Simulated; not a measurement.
# Ti: a test of stability by relaxation and further scans, part 2 of 2

The task, for Ti: break the symmetry and see whether a relaxation comes back.

DFT PBEsol, scalar-relativistic, plane waves, PAW. Earlier steps stand in the parts before.

## (11) The disturbed cell, one point

input.yaml reads:

```yaml
crystal:
  lattice:
    - [-1.6229009474, 1.5902234787, 1.4658792808]
    - [1.6516609818, -1.6841870299, 1.5886028664]
    - [1.6365218436, 1.6978079262, -1.559842832]
  atoms:
    - { symbol: Ti, position: [0.0, 0.0, 0.0] }
basis:
  ecutwfc: 420
kpoints:
  mp_grid: { grid: [14, 14, 14] }
hamiltonian:
  xc: pbesol
scf:
  occupations: { method: gaussian, width: 0.15 }
output:
  forces: true
  stress: true
  eigenvalues: true
  write_density: true
  write_potential: true
  elf: true
  volumetric_format: npy
```

Command:

```console
dft run input.yaml --threads 1 --pin off --max-ram 2560MiB --backend cpu --events-out ev --progress --plain --runs-dir out
```

Log:

```text
Warning: RAYON_NUM_THREADS=1 ignored (pool sized by the plan → 1); use --threads N
Engine: dft, aarch64-unknown-linux-gnu
Pseudopotentials: kind: paw
Pseudopotential: Ti, paw, valence charge 12, recommended cutoff 420 eV (normal), Ti.paw
Functional definition: PBEsol
  exchange = pbesol_x
  correlation = pbesol_c
Crystal: 1 atoms, lattice volume = 16.496 Å³
Basis set: ecut = 420 eV, 331 PW (Γ), exchange–correlation on 40×40×40 points (8 copies of the dense FFT grid, shifted against one another)
Bands: 10, of which v1, the nominal top of the filled ones, is band 6 counted from 1 (5 counted from 0)
Symmetry: 2 space group operations
Space group: P-1 (ITA 2), of the structure as read, at distance tolerance 2.5e-5 Å
k-points: 1376 of 2744
Non-local potential: Ti, projectors of the file, l = 0: 3, l = 1: 2, l = 2: 3, l = 3: 1
PAW form: soft (Blöchl's): semilocal exchange-correlation on the pseudo side does not see the compensation charge
PAW frozen core: Ti, regenerated for the run's functional, and the local potential with it (the file was generated under x = pbe(κ = 0.804, μ = 0.2195149727645171), c = pbe(β = 0.06672455060314922))
PAW one-centre angular grid: Ti, 590 points (default); XC on 64 Gauss nodes
Initial density: superposition of atomic densities (neutral atoms: chi_scale 0, normalization atom), corrected by the library's trained network
Initial wavefunctions: pseudopotential atomic-orbital guess
Functional: x = pbesol(κ = 0.804, μ = 0.12345679012345678), c = pbesol(β = 0.046)
SCF iter   1: F=—  HF=-2473.804031 eV  |F-HF|=—  |Δ(HF+E_count)|=         —  Δρ=5.74e-3  dr2=3.38e-3  ethr=1.77e-3  ⟨swp⟩=4.4  Hψ=71944  notcnv=0
preconditioner: auto → none  [metal: Δε(μ)=0.001 eV  Ē_g=4.390 eV  σ=0.150 eV  W_gap=0.00  n_scr=0 (ndim 8)  ℏωp=18.3 eV  f_vac=0.000  D(μ)=2.13/eV (n_scr^D=32)]
SCF iter   2: F=—  HF=-2473.802757 eV  |F-HF|=—  |Δ(HF+E_count)|=   1.27e-3  Δρ=1.55e-3  dr2=3.40e-4  ethr=2.82e-5  ⟨swp⟩=2.1  Hψ=33175  notcnv=0
SCF iter   3: F=—  HF=-2473.802691 eV  |F-HF|=—  |Δ(HF+E_count)|=   6.60e-5  Δρ=8.13e-4  dr2=4.38e-5  ethr=2.83e-6  ⟨swp⟩=2.3  Hψ=19071  notcnv=0
SCF iter   4: F=—  HF=-2473.802694 eV  |F-HF|=—  |Δ(HF+E_count)|=   2.78e-6  Δρ=2.02e-4  dr2=2.91e-6  ethr=3.65e-7  ⟨swp⟩=1.0  Hψ=13755  notcnv=0
iter 5 did not close the SCF: its close was put off for the readings that it lacked (scf_convergence_deferred on its scf_iter line)
SCF iter   5: F=-2473.802694 eV  HF=-2473.802694 eV  |F-HF|=7.13e-9  |Δ(HF+E_count)|=   1.74e-7  Δρ=2.46e-5  dr2=3.58e-8  ethr=2.42e-8  ⟨swp⟩=1.0  Hψ=13755  notcnv=0
SCF iter   6: F=-2473.802694 eV  HF=-2473.802694 eV  |F-HF|=8.64e-12  |Δ(HF+E_count)|=   9.81e-9  Δρ=2.14e-6  dr2=2.71e-10  ethr=2.98e-10  ⟨swp⟩=4.7  Hψ=61663  notcnv=0
SCF 1 converged in 6 iterations: F = -2473.802694 eV  dr2 = 2.71e-10
SCF converged after 6 iterations
Free energy (F): -2473.802694 eV
Harris-Foulkes:  -2473.802694 eV  (|F-HF|=8.64e-12)
Internal energy: -2473.778672 eV  (E = F + TS)
E sigma→0 (E₀):  -2473.790683 eV
Entropy (-TS):   -0.024022 eV (-24.022 meV/atom)
Fermi energy:    13.825138 eV
--- Per-component energies (eV) ---
  E_band       = -146.514324
  E_kinetic    = 273.765261
  E_local      = -786.572288  (includes V_loc(G=0)·N_el)
  E_nonlocal   = 9.834081
  E_hartree    = 324.753418
  E_xc         = -97.013555
  E_vxc        = -121.927757  (∫ρ·V_xc dr)
  E_paw        = -1022.861717  (= ΣΔE_a)
  E_vpaw       = -171.120834  (= ΣTr[D̂ρ^β])
  E_aug_tail   = 0.000120  (compensation charges beyond the density's cutoff)
  E_ewald      = -1175.823377
  E_core_change = 0.139384  (= ΣΔE_core)
  E_smearing   = -0.024022  (= −TS)
  E_closure    = 0.000000  (closes the sum)
  Σ components = -2473.802694   (vs F -2473.802694, Δ=0.00e0)
--- Forces (eV/Å), atoms counted from 1 ---
  atom   1  Ti     0.00000000     0.00000000     0.00000000
  max |Σ_I F_I| component: 0.00e0 eV/Å
--- Stress (GPa, compression-positive) ---
        1.322097      -0.054766      -0.456984
       -0.054766       0.879339       2.022553
       -0.456984       2.022553      -1.024268
  P = ⅓ Tr σ = 0.3924 GPa (3.924 kbar)
--- Band table (eV; the first three rows and the last of 1376) ---
  k-point 0: bands = ["-42.3485", "-18.2849", "-18.2517", "-18.1967", "7.7868", "14.3231", "15.0092", "15.1949", "16.3988", "17.0924"]
  k-point 1: bands = ["-42.3410", "-18.3067", "-18.2768", "-18.2009", "7.9593", "14.3210", "14.9944", "15.2521", "16.3147", "17.0767"]
  k-point 2: bands = ["-42.3198", "-18.4144", "-18.3059", "-18.2062", "8.4554", "14.2818", "14.7938", "15.5813", "16.1559", "17.0396"]
  k-point 1375: bands = ["-42.0645", "-18.8845", "-18.8278", "-18.6779", "11.4144", "11.6422", "17.7584", "17.9452", "18.3575", "21.8698"]
```

It took 15 s on 1 thread of Arm Neoverse V2, shared host; peak memory 0.5 GiB.

Density in a lattice plane of the grid's cell (edges 2.70 and 2.83 Å, at 0.000 of the third edge), which holds Ti.

Values in e/Å³, 12 rows by 12 columns:
```
 9.26  7.54  4.22  1.48  0.45  0.24  0.22  0.31  0.87  2.88  6.28  8.79
 5.91  3.99  1.81  0.62  0.28  0.21  0.21  0.30  0.71  2.09  4.34  6.00
 2.12  1.22  0.56  0.29  0.21  0.20  0.20  0.26  0.45  0.99  1.86  2.42
 0.46  0.33  0.24  0.21  0.19  0.19  0.19  0.21  0.27  0.38  0.51  0.56
 0.24  0.21  0.20  0.19  0.19  0.19  0.19  0.19  0.21  0.24  0.26  0.26
 0.20  0.20  0.20  0.20  0.19  0.19  0.18  0.19  0.19  0.20  0.20  0.20
 0.24  0.26  0.26  0.24  0.21  0.19  0.19  0.19  0.19  0.19  0.20  0.21
 0.46  0.56  0.51  0.38  0.27  0.21  0.19  0.19  0.19  0.21  0.24  0.33
 2.12  2.42  1.86  0.99  0.45  0.26  0.20  0.20  0.21  0.29  0.56  1.22
 5.91  6.00  4.34  2.09  0.71  0.30  0.21  0.21  0.28  0.62  1.81  3.99
 9.26  8.79  6.28  2.88  0.87  0.31  0.22  0.24  0.45  1.48  4.22  7.54
10.23  9.38  6.32  2.61  0.72  0.29  0.22  0.29  0.72  2.61  6.32  9.38
```
Columns run along the first of these edges and rows up along the second, over one cell in 12 and 12 even steps from the bottom left corner. Atoms in the plane (fractional): Ti at (0.00, 0.00).

ELF in the same plane.

Ten even steps from '0' (0.00) to '9' (0.65):
```
0258986422222235898631
4579874322222235898754
7898753223332235799877
9987432234432224689999
8654222345543223467888
5432223566653222234555
2222235677754322222332
1223456788765432211111
2233456777776544332222
2233345567777765543332
2222233445677777654332
1111112234567887654322
2233222223457776532222
5555432222356665322234
8888764322345543222456
9999986422234432234789
7778997532233322357898
4457898532222223478975
0136898532222224689852
0026897522222225798620
```
Columns run along the first of these edges and rows up along the second, over one cell in 22 and 20 even steps from the bottom left corner. Atoms in the plane (fractional): Ti at (0.00, 0.00).

Both are smooth fields of the valence electrons: close to the nuclei they are not physical.

The highest ELF values outside the cores: 0.60 on the Ti–Ti line, 1.7 Å from Ti; 0.60 between the atoms, 1.7 Å from Ti.

## (12) Relaxing from there

Changes to input.yaml since step 11:

```diff
@@ -19,5 +19,6 @@
   eigenvalues: true
-  write_density: true
-  write_potential: true
-  elf: true
-  volumetric_format: npy
+relax:
+  adjacent_minimum: "off"
+  f_tol: 0.01
+  max_steps: 80
+  cell: { stress_tol: 0.1 }
```

Command:

```console
dft run input.yaml --threads 1 --pin off --max-ram 2560MiB --backend cpu --events-out ev --progress --plain --runs-dir out
```

Log:

```text
Warning: RAYON_NUM_THREADS=1 ignored (pool sized by the plan → 1); use --threads N
Engine: dft, aarch64-unknown-linux-gnu
Pseudopotentials: kind: paw
Pseudopotential: Ti, paw, valence charge 12, recommended cutoff 420 eV (normal), Ti.paw
Functional definition: PBEsol
  exchange = pbesol_x
  correlation = pbesol_c
Crystal: 1 atoms, lattice volume = 16.496 Å³
Basis set: ecut = 420 eV, 331 PW (Γ), exchange–correlation on 40×40×40 points (8 copies of the dense FFT grid, shifted against one another)
Bands: 10, of which v1, the nominal top of the filled ones, is band 6 counted from 1 (5 counted from 0)
Symmetry: 2 space group operations
Space group: P-1 (ITA 2), of the structure as read, at distance tolerance 2.5e-5 Å
k-points: 1376 of 2744
Non-local potential: Ti, projectors of the file, l = 0: 3, l = 1: 2, l = 2: 3, l = 3: 1
PAW form: soft (Blöchl's): semilocal exchange-correlation on the pseudo side does not see the compensation charge
PAW frozen core: Ti, regenerated for the run's functional, and the local potential with it (the file was generated under x = pbe(κ = 0.804, μ = 0.2195149727645171), c = pbe(β = 0.06672455060314922))
PAW one-centre angular grid: Ti, 590 points (default); XC on 64 Gauss nodes
Initial density: superposition of atomic densities (neutral atoms: chi_scale 0, normalization atom), corrected by the library's trained network
Initial wavefunctions: pseudopotential atomic-orbital guess
Functional: x = pbesol(κ = 0.804, μ = 0.12345679012345678), c = pbesol(β = 0.046)
SCF iter   1: F=—  HF=-2473.804031 eV  |F-HF|=—  |Δ(HF+E_count)|=         —  Δρ=5.74e-3  dr2=3.38e-3  ethr=1.77e-3  ⟨swp⟩=4.4  Hψ=71944  notcnv=0
preconditioner: auto → none  [metal: Δε(μ)=0.001 eV  Ē_g=4.390 eV  σ=0.150 eV  W_gap=0.00  n_scr=0 (ndim 8)  ℏωp=18.3 eV  f_vac=0.000  D(μ)=2.13/eV (n_scr^D=32)]
SCF iter   2: F=—  HF=-2473.802757 eV  |F-HF|=—  |Δ(HF+E_count)|=   1.27e-3  Δρ=1.55e-3  dr2=3.40e-4  ethr=2.82e-5  ⟨swp⟩=2.1  Hψ=33175  notcnv=0
SCF iter   3: F=—  HF=-2473.802691 eV  |F-HF|=—  |Δ(HF+E_count)|=   6.60e-5  Δρ=8.13e-4  dr2=4.38e-5  ethr=2.83e-6  ⟨swp⟩=2.3  Hψ=19071  notcnv=0
SCF iter   4: F=—  HF=-2473.802694 eV  |F-HF|=—  |Δ(HF+E_count)|=   2.78e-6  Δρ=2.02e-4  dr2=2.91e-6  ethr=3.65e-7  ⟨swp⟩=1.0  Hψ=13755  notcnv=0
iter 5 did not close the SCF: its close was put off for the readings that it lacked (scf_convergence_deferred on its scf_iter line)
SCF iter   5: F=-2473.802694 eV  HF=-2473.802694 eV  |F-HF|=7.13e-9  |Δ(HF+E_count)|=   1.74e-7  Δρ=2.46e-5  dr2=3.58e-8  ethr=2.42e-8  ⟨swp⟩=1.0  Hψ=13755  notcnv=0
SCF iter   6: F=-2473.802694 eV  HF=-2473.802694 eV  |F-HF|=8.64e-12  |Δ(HF+E_count)|=   9.81e-9  Δρ=2.14e-6  dr2=2.71e-10  ethr=2.98e-10  ⟨swp⟩=2.1  Hψ=41970  notcnv=0
SCF 1 converged in 6 iterations: F = -2473.802694 eV  dr2 = 2.71e-10
relax step   1: F+E_penalty+E_count = -2473.80269374 eV  Δ(F+E_penalty+E_count) = +0.000e0 eV  max|allowed force component| = 0.000e0 eV/Å  Δτ_max = 0.0000 Å  P = +0.392 GPa  Ω = 16.496 Å³  (6 SCF iters, dr2 threshold 1.00e-7 eV, accepted)
Crystal: 1 atoms, lattice volume = 16.513 Å³
Basis set: ecut = 420 eV, 335 PW (Γ), exchange–correlation on 40×40×40 points (8 copies of the dense FFT grid, shifted against one another)
Initial density: handed on by an earlier stage of this run
Initial wavefunctions: those handed on with the density
iter 1 solved again at ethr=2.50e-6 eV; its pass at ethr=3.10e-3 eV (dr2=3.00e-4 eV) is discarded
SCF iter   1: F=—  HF=-2473.810429 eV  |F-HF|=—  |Δ(HF+E_count)|=         —  Δρ=1.96e-3  dr2=2.99e-4  ethr=2.50e-6  ⟨swp⟩=2.0  Hψ=102251  notcnv=0
preconditioner: auto → none  [metal: Δε(μ)=0.002 eV  Ē_g=4.362 eV  σ=0.150 eV  W_gap=0.01  n_scr=0 (ndim 8)  ℏωp=18.3 eV  f_vac=0.000  D(μ)=2.12/eV (n_scr^D=32)]
SCF iter   2: F=—  HF=-2473.810366 eV  |F-HF|=—  |Δ(HF+E_count)|=   6.32e-5  Δρ=7.86e-4  dr2=3.25e-5  ethr=2.49e-6  ⟨swp⟩=1.2  Hψ=14490  notcnv=0
SCF iter   3: F=—  HF=-2473.810365 eV  |F-HF|=—  |Δ(HF+E_count)|=   9.70e-7  Δρ=2.32e-4  dr2=4.35e-6  ethr=2.71e-7  ⟨swp⟩=2.1  Hψ=16426  notcnv=0
SCF iter   4: F=—  HF=-2473.810364 eV  |F-HF|=—  |Δ(HF+E_count)|=   5.95e-7  Δρ=6.57e-5  dr2=3.79e-7  ethr=3.63e-8  ⟨swp⟩=2.7  Hψ=22314  notcnv=0
SCF iter   5: F=-2473.810364 eV  HF=-2473.810364 eV  |F-HF|=3.91e-10  |Δ(HF+E_count)|=   7.48e-8  Δρ=7.96e-6  dr2=3.93e-9  ethr=8.33e-10  ⟨swp⟩=5.0  Hψ=62576  notcnv=0
SCF 2 converged in 5 iterations: F = -2473.810364 eV  dr2 = 3.93e-9
relax step   2: F+E_penalty+E_count = -2473.81036428 eV  Δ(F+E_penalty+E_count) = -7.671e-3 eV  max|allowed force component| = 0.000e0 eV/Å  Δτ_max = 0.0000 Å  P = +0.327 GPa  Ω = 16.513 Å³  energy of the carried Pulay correction = -1.856e-6 eV  (5 SCF iters, dr2 threshold 1.00e-7 eV, accepted)
Crystal: 1 atoms, lattice volume = 16.574 Å³
iter 1 solved again at ethr=9.35e-6 eV; its pass at ethr=3.10e-3 eV (dr2=1.12e-3 eV) is discarded
SCF iter   1: F=—  HF=-2473.817791 eV  |F-HF|=—  |Δ(HF+E_count)|=         —  Δρ=3.87e-3  dr2=1.17e-3  ethr=9.35e-6  ⟨swp⟩=2.3  Hψ=107366  notcnv=0
preconditioner: auto → none  [metal: Δε(μ)=0.000 eV  Ē_g=4.351 eV  σ=0.150 eV  W_gap=0.00  n_scr=0 (ndim 8)  ℏωp=18.2 eV  f_vac=0.000  D(μ)=1.85/eV (n_scr^D=18)]
SCF iter   2: F=—  HF=-2473.817584 eV  |F-HF|=—  |Δ(HF+E_count)|=   2.07e-4  Δρ=1.71e-3  dr2=1.51e-4  ethr=9.35e-6  ⟨swp⟩=2.0  Hψ=15869  notcnv=0
SCF iter   3: F=—  HF=-2473.817586 eV  |F-HF|=—  |Δ(HF+E_count)|=   2.00e-6  Δρ=5.62e-4  dr2=2.77e-5  ethr=1.26e-6  ⟨swp⟩=2.6  Hψ=20267  notcnv=0
SCF iter   4: F=—  HF=-2473.817579 eV  |F-HF|=—  |Δ(HF+E_count)|=   7.40e-6  Δρ=1.00e-4  dr2=6.32e-7  ethr=2.31e-7  ⟨swp⟩=2.6  Hψ=20671  notcnv=0
SCF iter   5: F=-2473.817579 eV  HF=-2473.817579 eV  |F-HF|=1.49e-9  |Δ(HF+E_count)|=   5.73e-8  Δρ=1.44e-5  dr2=1.43e-8  ethr=8.33e-10  ⟨swp⟩=5.8  Hψ=67886  notcnv=0
SCF 3 converged in 5 iterations: F = -2473.817579 eV  dr2 = 1.43e-8
relax step   3: F+E_penalty+E_count = -2473.81757882 eV  Δ(F+E_penalty+E_count) = -7.215e-3 eV  max|allowed force component| = 0.000e0 eV/Å  Δτ_max = 0.0000 Å  P = -0.288 GPa  Ω = 16.574 Å³  energy of the carried Pulay correction = -7.485e-6 eV  (5 SCF iters, dr2 threshold 1.00e-7 eV, accepted)
Crystal: 1 atoms, lattice volume = 16.527 Å³
Basis set: ecut = 420 eV, 345 PW (Γ), exchange–correlation on 40×40×40 points (8 copies of the dense FFT grid, shifted against one another)
iter 1 solved again at ethr=6.71e-7 eV; its pass at ethr=3.10e-3 eV (dr2=8.06e-5 eV) is discarded
SCF iter   1: F=—  HF=-2473.818313 eV  |F-HF|=—  |Δ(HF+E_count)|=         —  Δρ=8.47e-4  dr2=7.14e-5  ethr=6.71e-7  ⟨swp⟩=2.1  Hψ=106319  notcnv=0
preconditioner: auto → none  [metal: Δε(μ)=0.002 eV  Ē_g=4.368 eV  σ=0.150 eV  W_gap=0.01  n_scr=0 (ndim 8)  ℏωp=18.3 eV  f_vac=0.000  D(μ)=1.92/eV (n_scr^D=18)]
SCF iter   2: F=—  HF=-2473.818296 eV  |F-HF|=—  |Δ(HF+E_count)|=   1.64e-5  Δρ=3.82e-4  dr2=8.45e-6  ethr=5.95e-7  ⟨swp⟩=2.2  Hψ=17628  notcnv=0
SCF iter   3: F=—  HF=-2473.818295 eV  |F-HF|=—  |Δ(HF+E_count)|=   9.33e-7  Δρ=1.53e-4  dr2=1.50e-6  ethr=7.04e-8  ⟨swp⟩=2.3  Hψ=18639  notcnv=0
SCF iter   4: F=-2473.818295 eV  HF=-2473.818295 eV  |F-HF|=2.00e-9  |Δ(HF+E_count)|=   9.27e-8  Δρ=1.36e-5  dr2=9.29e-9  ethr=8.33e-10  ⟨swp⟩=3.4  Hψ=56361  notcnv=0
SCF 4 converged in 4 iterations: F = -2473.818295 eV  dr2 = 9.29e-9
relax step   4: F+E_penalty+E_count = -2473.81829524 eV  Δ(F+E_penalty+E_count) = -7.164e-4 eV  max|allowed force component| = 0.000e0 eV/Å  Δτ_max = 0.0000 Å  P = +0.077 GPa  Ω = 16.527 Å³  energy of the carried Pulay correction = -4.039e-6 eV  (4 SCF iters, dr2 threshold 1.00e-7 eV, accepted)
Crystal: 1 atoms, lattice volume = 16.538 Å³
iter 1 solved again at ethr=4.86e-9 eV; its pass at ethr=3.10e-3 eV (dr2=5.83e-7 eV) is discarded
SCF iter   1: F=—  HF=-2473.818304 eV  |F-HF|=—  |Δ(HF+E_count)|=         —  Δρ=8.91e-5  dr2=4.18e-7  ethr=4.86e-9  ⟨swp⟩=3.1  Hψ=97000  notcnv=0
preconditioner: auto → none  [metal: Δε(μ)=0.001 eV  Ē_g=4.362 eV  σ=0.150 eV  W_gap=0.00  n_scr=0 (ndim 8)  ℏωp=18.3 eV  f_vac=0.000  D(μ)=1.92/eV (n_scr^D=18)]
SCF iter   2: F=—  HF=-2473.818302 eV  |F-HF|=—  |Δ(HF+E_count)|=   1.75e-6  Δρ=4.38e-5  dr2=9.36e-8  ethr=3.49e-9  ⟨swp⟩=1.0  Hψ=13760  notcnv=0
SCF iter   3: F=-2473.818302 eV  HF=-2473.818302 eV  |F-HF|=1.62e-10  |Δ(HF+E_count)|=   2.24e-8  Δρ=2.39e-6  dr2=4.27e-10  ethr=2.67e-10  ⟨swp⟩=4.9  Hψ=60472  notcnv=0
SCF 5 converged in 3 iterations: F = -2473.818302 eV  dr2 = 4.27e-10
relax step   5: F+E_penalty+E_count = -2473.81830206 eV  Δ(F+E_penalty+E_count) = -6.825e-6 eV  max|allowed force component| = 0.000e0 eV/Å  Δτ_max = 0.0000 Å  P = +0.004 GPa  Ω = 16.538 Å³  energy of the carried Pulay correction = -4.805e-6 eV  (3 SCF iters, dr2 threshold 3.21e-8 eV, accepted)
Initial wavefunctions: pseudopotential atomic-orbital guess (no wavefunctions were taken with the density)
iter 1 solved again at ethr=2.46e-8 eV; its pass at ethr=3.10e-3 eV (dr2=2.95e-6 eV) is discarded
SCF iter   1: F=—  HF=-2473.818357 eV  |F-HF|=—  |Δ(HF+E_count)|=         —  Δρ=3.00e-4  dr2=3.48e-7  ethr=2.46e-8  ⟨swp⟩=2.2  Hψ=104302  notcnv=0
SCF iter   2: F=—  HF=-2473.818358 eV  |F-HF|=—  |Δ(HF+E_count)|=   6.19e-8  Δρ=1.50e-4  dr2=9.48e-8  ethr=2.90e-9  ⟨swp⟩=1.0  Hψ=13760  notcnv=0
SCF iter   3: F=—  HF=-2473.818358 eV  |F-HF|=—  |Δ(HF+E_count)|=   6.62e-7  Δρ=1.23e-5  dr2=1.98e-8  ethr=7.90e-10  ⟨swp⟩=2.0  Hψ=16403  notcnv=0
SCF iter   4: F=—  HF=-2473.818358 eV  |F-HF|=—  |Δ(HF+E_count)|=   6.42e-9  Δρ=2.27e-6  dr2=8.94e-11  ethr=1.65e-10  ⟨swp⟩=2.1  Hψ=19954  notcnv=0
SCF iter   5: F=-2473.818358 eV  HF=-2473.818358 eV  |F-HF|=4.55e-13  |Δ(HF+E_count)|=  1.54e-10  Δρ=1.68e-7  dr2=1.77e-12  ethr=1.00e-12  ⟨swp⟩=4.0  Hψ=41669  notcnv=0
SCF 6 converged in 5 iterations: F = -2473.818358 eV  dr2 = 1.77e-12
relax step   6: F+E_penalty+E_count = -2473.81835819 eV  Δ(F+E_penalty+E_count) = -5.613e-5 eV  max|allowed force component| = 0.000e0 eV/Å  Δτ_max = 0.0000 Å  P = +0.028 GPa  Ω = 16.538 Å³  stress off target by 6.32e-2 GPa  SCF on the basis re-selected at this cell (its energy is not comparable with the rows above)  (5 SCF iters)
basis re-selected at this cell: Δ(F+E_penalty+E_count) = -5.613e-5 eV, ΔP = +0.024 GPa vs the last step (what re-selecting the basis moved, of the pressure what is left beyond the Pulay correction that the steps carried, after the strain that the cell walked since its last selection, with what the two solves' SCF thresholds leave and, on support functions, any second-order correction that the steps lacked; it is no measure of the basis error at this ecutwfc). This SCF's stress stands 6.32e-2 GPa from its target on what of the cell is left free (relax.cell.stress_tol is 1.00e-1 GPa) and its largest allowed force component is 0.00e0 eV/Å (relax.f_tol is 1.00e-2 eV/Å): within both
SCF converged after 5 iterations
Free energy (F): -2473.818358 eV
Harris-Foulkes:  -2473.818358 eV  (|F-HF|=4.55e-13)
Internal energy: -2473.796726 eV  (E = F + TS)
E sigma→0 (E₀):  -2473.807542 eV
Entropy (-TS):   -0.021632 eV (-21.632 meV/atom)
Fermi energy:    13.823709 eV
--- Per-component energies (eV) ---
  E_band       = -147.053096
  E_kinetic    = 273.735005
  E_local      = -788.726580  (includes V_loc(G=0)·N_el)
  E_nonlocal   = 9.820879
  E_hartree    = 325.572705
  E_xc         = -97.004259
  E_vxc        = -121.915430  (∫ρ·V_xc dr)
  E_paw        = -1022.852376  (= ΣΔE_a)
  E_vpaw       = -171.112496  (= ΣTr[D̂ρ^β])
  E_aug_tail   = 0.000120  (compensation charges beyond the density's cutoff)
  E_ewald      = -1174.481605
  E_core_change = 0.139384  (= ΣΔE_core)
  E_smearing   = -0.021632  (= −TS)
  E_closure    = 0.000000  (closes the sum)
  Σ components = -2473.818358   (vs F -2473.818358, Δ=0.00e0)
--- Forces (eV/Å), atoms counted from 1 ---
  atom   1  Ti     0.00000000     0.00000000     0.00000000
  max |Σ_I F_I| component: 0.00e0 eV/Å
--- Stress (GPa, compression-positive) ---
        0.060875      -0.009425      -0.004543
       -0.009425       0.010253       0.006961
       -0.004543       0.006961       0.013826
  P = ⅓ Tr σ = 0.0283 GPa (0.283 kbar)
--- Band table (eV; the first three rows and the last of 1376) ---
  k-point 0: bands = ["-42.3902", "-18.3024", "-18.3005", "-18.2698", "7.7520", "14.0846", "15.2992", "15.3841", "15.7997", "17.2427"]
  k-point 1: bands = ["-42.3831", "-18.3430", "-18.2993", "-18.2788", "7.9167", "14.0939", "15.2774", "15.4682", "15.7125", "17.2059"]
  k-point 2: bands = ["-42.3632", "-18.4574", "-18.3042", "-18.2940", "8.3907", "14.0832", "15.1361", "15.5349", "15.7978", "17.1088"]
  k-point 1375: bands = ["-42.1257", "-18.9113", "-18.8887", "-18.6535", "11.3088", "11.6928", "17.8956", "17.9202", "18.1729", "20.9307"]
--- Relaxed structure (5 steps of the walk, 5 accepted, 1 SCFs on fresh bases) ---
  F+E_penalty+E_count = -2473.81835819 eV   max|allowed force component| = 0.000e0 eV/Å   (the final SCF, on the basis selected at the relaxed cell)
  cell:  # Å, volume = 16.5384 Å³
    - [-1.6981766053331107, 1.6715270245994345, 1.4569801334316048]
    - [1.7004225851932677, -1.6779413347589962, 1.4479403595993596]
    - [1.6987123711115826, 1.6782676665918936, -1.4501944693260491]
  atoms:
    - { symbol: Ti, position: [0.0, 0.0, 0.0] }
```

It took 82 s on 1 thread of Arm Neoverse V2, shared host; peak memory 0.56 GiB.

The steps of the relaxation:

```csv
step,E - E(step 1) (eV/cell),largest force component (eV/Å),pressure (GPa),volume (Å³)
1,0.0000,0.0000,0.39,16.50
2,-0.0077,0.0000,0.33,16.51
3,-0.0149,0.0000,-0.29,16.57
4,-0.0156,0.0000,0.08,16.53
5,-0.0156,0.0000,0.00,16.54
6,-0.0157,0.0000,0.03,16.54
```

Step 1 is the start. Step 6 repeats the geometry before it on a plane-wave basis chosen anew for that cell, so its energy need not be comparable with the rows above.

|  | before | after | change |
| --- | --- | --- | --- |
| a (Å) | 2.704 | 2.793 | +3.3 % |
| b (Å) | 2.844 | 2.793 | -1.8 % |
| c (Å) | 2.827 | 2.794 | -1.2 % |
| α (°) | 109.12 | 105.06 | -3.7 % |
| β (°) | 107.06 | 106.32 | -0.7 % |
| γ (°) | 113.20 | 117.34 | +3.6 % |
| volume (Å³/atom) | 16.50 | 16.54 | +0.3 % |
| shortest distance (Å) | 2.704 | 2.793 | +3.3 % |
| space group (0.01 Å) | P-1 | Immm | changed |

## (13) Outcome

The summary covers parts 1 to 2. Changes of volume or cell count from the first structure of part 1.

| quantity | value |
| --- | --- |
| cost of the disturbance (test of stability by relaxation, step 6) | 42.4 meV/atom |
| end of the relaxation, from the reference (test of stability by relaxation, step 6) | -43.7 meV/atom |
| final space group (test of stability by relaxation, step 6) | Cmcm (tolerance 0.05 Å; reference Im-3m) |
| cost of the disturbance (symmetry broken, then relaxed, step 10) | 1.4 meV/atom |
| end of the relaxation, from the reference (symmetry broken, then relaxed, step 10) | -14.3 meV/atom |
| final space group (symmetry broken, then relaxed, step 10) | Immm (tolerance 0.05 Å; reference Im-3m) |
| volume change (symmetry broken, then relaxed, step 10) | -0.02 % |

Test of stability by relaxation, step 6: it ends 43.7 meV/atom below the reference in Cmcm: the more symmetric structure was not the lowest nearby. Symmetry broken, then relaxed, step 10: it ends 14.3 meV/atom below the reference in Immm: the more symmetric structure was not the lowest nearby.
